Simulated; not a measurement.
**Molecular dynamics of Rb₃FeO₃**

input.yaml

```yaml
accuracy: low
crystal:
  lattice:
    - [7.716853, 0.0, 0.0]
    - [0.0, 6.889256, 0.0]
    - [-0.993518, 0.0, 11.013367]
  atoms:
    - { symbol: Rb, position: [0.6388426, 0.818744, 0.5700488] }
    - { symbol: Rb, position: [0.0453003, 0.1221569, 0.6519589] }
    - { symbol: Rb, position: [0.6373857, 0.3138693, 0.6967928] }
    - { symbol: Rb, position: [0.3626143, 0.8138693, 0.8032072] }
    - { symbol: Rb, position: [0.9546997, 0.6221569, 0.8480411] }
    - { symbol: Rb, position: [0.3611574, 0.318744, 0.9299512] }
    - { symbol: Rb, position: [0.6388426, 0.681256, 0.0700488] }
    - { symbol: Rb, position: [0.0453003, 0.3778431, 0.1519589] }
    - { symbol: Rb, position: [0.6373857, 0.1861307, 0.1967928] }
    - { symbol: Rb, position: [0.3626143, 0.6861307, 0.3032072] }
    - { symbol: Rb, position: [0.9546997, 0.8778431, 0.3480411] }
    - { symbol: Rb, position: [0.3611574, 0.181256, 0.4299512] }
    - { symbol: Fe, position: [0.1539155, 0.57925, 0.5635034], spin: 2.5 }
    - { symbol: Fe, position: [0.8460845, 0.07925, 0.9364966], spin: 2.5 }
    - { symbol: Fe, position: [0.1539155, 0.92075, 0.0635034], spin: 2.5 }
    - { symbol: Fe, position: [0.8460845, 0.42075, 0.4364966], spin: 2.5 }
    - { symbol: O, position: [0.244053, 0.8285043, 0.5392077] }
    - { symbol: O, position: [0.904178, 0.5526616, 0.5938825] }
    - { symbol: O, position: [0.2952678, 0.4384985, 0.6781326] }
    - { symbol: O, position: [0.7047322, 0.9384985, 0.8218674] }
    - { symbol: O, position: [0.095822, 0.0526616, 0.9061175] }
    - { symbol: O, position: [0.755947, 0.3285043, 0.9607923] }
    - { symbol: O, position: [0.244053, 0.6714957, 0.0392077] }
    - { symbol: O, position: [0.904178, 0.9473384, 0.0938825] }
    - { symbol: O, position: [0.2952678, 0.0615015, 0.1781326] }
    - { symbol: O, position: [0.7047322, 0.5615015, 0.3218674] }
    - { symbol: O, position: [0.095822, 0.4473384, 0.4061175] }
    - { symbol: O, position: [0.755947, 0.1714957, 0.4607923] }
magnetization:
  spin_polarized: true
basis:
  ecutwfc: 420.0
kpoints:
  mp_grid: { grid: [2, 2, 1] }
hamiltonian:
  xc: pbe
scf:
  occupations: { method: fermi_dirac, width: 0.05 }
  lower_state_search: "off"
md:
  timestep: 1
  n_steps: 210
  ensemble: nvt_nose_hoover
  temperature: 1500.0
  initial_velocities: maxwell_boltzmann
  seed: 882590
  nose_hoover: { tau: 200.0, chain_length: 3 }
```

Command:

```bash
$ dft run input.yaml --threads 4 --pin off --max-ram 10240MiB --backend cpu --events-out ev --progress --plain --runs-dir out
```

It starts from an unrelaxed structure (largest force component 0.10 eV/Å).

Output, in part (step lines):

```
md step     0: t =     0.00 fs  T =  1500.0 K  F+E_penalty+E_count = -63946.12593823 eV  E_kin = 5.235030 eV  conserved = -63940.89090828 eV  (19 SCF iters)
md step     1: t =     1.00 fs  T =  1496.8 K  F+E_penalty+E_count = -63946.11476537 eV  E_kin = 5.223879 eV  conserved = -63940.89088645 eV  (10 SCF iters)
md step     2: t =     2.00 fs  T =  1487.8 K  F+E_penalty+E_count = -63946.08334793 eV  E_kin = 5.192516 eV  conserved = -63940.89083258 eV  (11 SCF iters)
md step     3: t =     3.00 fs  T =  1473.3 K  F+E_penalty+E_count = -63946.03252691 eV  E_kin = 5.141782 eV  conserved = -63940.89074907 eV  (11 SCF iters)
md step     4: t =     4.00 fs  T =  1453.6 K  F+E_penalty+E_count = -63945.96361624 eV  E_kin = 5.072989 eV  conserved = -63940.89063860 eV  (11 SCF iters)
md step     5: t =     5.00 fs  T =  1429.2 K  F+E_penalty+E_count = -63945.87835936 eV  E_kin = 4.987881 eV  conserved = -63940.89050462 eV  (11 SCF iters)
md step     6: t =     6.00 fs  T =  1400.7 K  F+E_penalty+E_count = -63945.77887665 eV  E_kin = 4.888579 eV  conserved = -63940.89035096 eV  (11 SCF iters)
md step     7: t =     7.00 fs  T =  1368.9 K  F+E_penalty+E_count = -63945.66760565 eV  E_kin = 4.777520 eV  conserved = -63940.89018094 eV  (11 SCF iters)
[... lines left out ...]
```

The steps, from the saved trajectory:

```
time (fs)  T (K)  potential energy less start (eV)  conserved less start (meV/atom)
        0   1500                             0.000                             0.00
        7   1369                             0.458                             0.03
       14   1119                             1.332                             0.07
       21    969                             1.860                             0.06
       28    912                             2.063                             0.04
       35    836                             2.335                             0.04
       42    709                             2.791                             0.05
       49    624                             3.099                             0.07
       56    643                             3.047                             0.04
       63    652                             3.033                             0.04
       70    615                             3.185                             0.05
       77    591                             3.290                             0.06
       84    595                             3.302                             0.05
       91    607                             3.291                             0.05
       98    633                             3.232                             0.05
      105    669                             3.145                             0.05
      112    723                             3.001                             0.05
      119    787                             2.828                             0.04
      126    769                             2.948                             0.04
      133    670                             3.346                             0.06
      140    635                             3.516                             0.07
      147    701                             3.334                             0.05
      154    751                             3.215                             0.04
      161    733                             3.335                             0.06
      168    730                             3.401                             0.07
      175    812                             3.170                             0.06
      182    900                             2.927                             0.05
      189    929                             2.887                             0.05
      196    891                             3.079                             0.05
      203    808                             3.420                             0.06
      210    778                             3.572                             0.14
```

All steps were run. The conserved energy stayed within 0.16 meV per atom of its start (net change 0.14 meV per atom), so the integration is sound. The mean temperature of the second half is 49 % below the set value. A run of 0.21 ps of so small a system gives no equilibrium averages. No Hubbard correction was used and the magnetic state wasn't searched. Limits of this set-up: coarse k mesh, low accuracy level.

Mean squared displacements from the first frame to the last, about the centre of mass: Rb 0.21 Å², Fe 0.04 Å², O 0.18 Å².

Last frame:

```xyz
28
Lattice="7.7169 0.0000 0.0000 0.0000 6.8893 0.0000 -0.9935 0.0000 11.0134" Properties=species:S:1:pos:R:3
Rb 4.445 5.806 5.674
Rb -0.278 0.760 7.108
Rb 4.029 2.529 7.708
Rb 2.255 5.760 9.249
Rb 7.043 4.462 8.911
Rb 1.773 2.361 10.396
Rb 5.379 4.335 0.703
Rb -0.082 2.333 2.033
Rb 4.432 0.987 2.238
Rb 2.513 4.441 3.317
Rb 7.107 6.063 3.849
Rb 1.998 1.232 4.953
Fe 0.721 4.085 6.101
Fe 5.521 0.576 10.245
Fe 1.070 6.211 0.835
Fe 5.993 3.142 4.830
O 1.608 5.709 6.234
O 6.501 4.264 6.159
O 1.378 3.261 7.402
O 4.699 6.328 8.918
O -0.028 -0.047 10.070
O 4.856 2.274 10.065
O 1.466 4.396 0.536
O 6.601 6.541 1.115
O 1.793 0.322 2.353
O 4.932 3.890 3.455
O 0.172 3.582 4.216
O 5.386 1.426 5.291
```

Run time: 31 min on 4 threads of AMD EPYC 9R14 (Zen 4), on a shared host, peak memory 2.3 GiB.
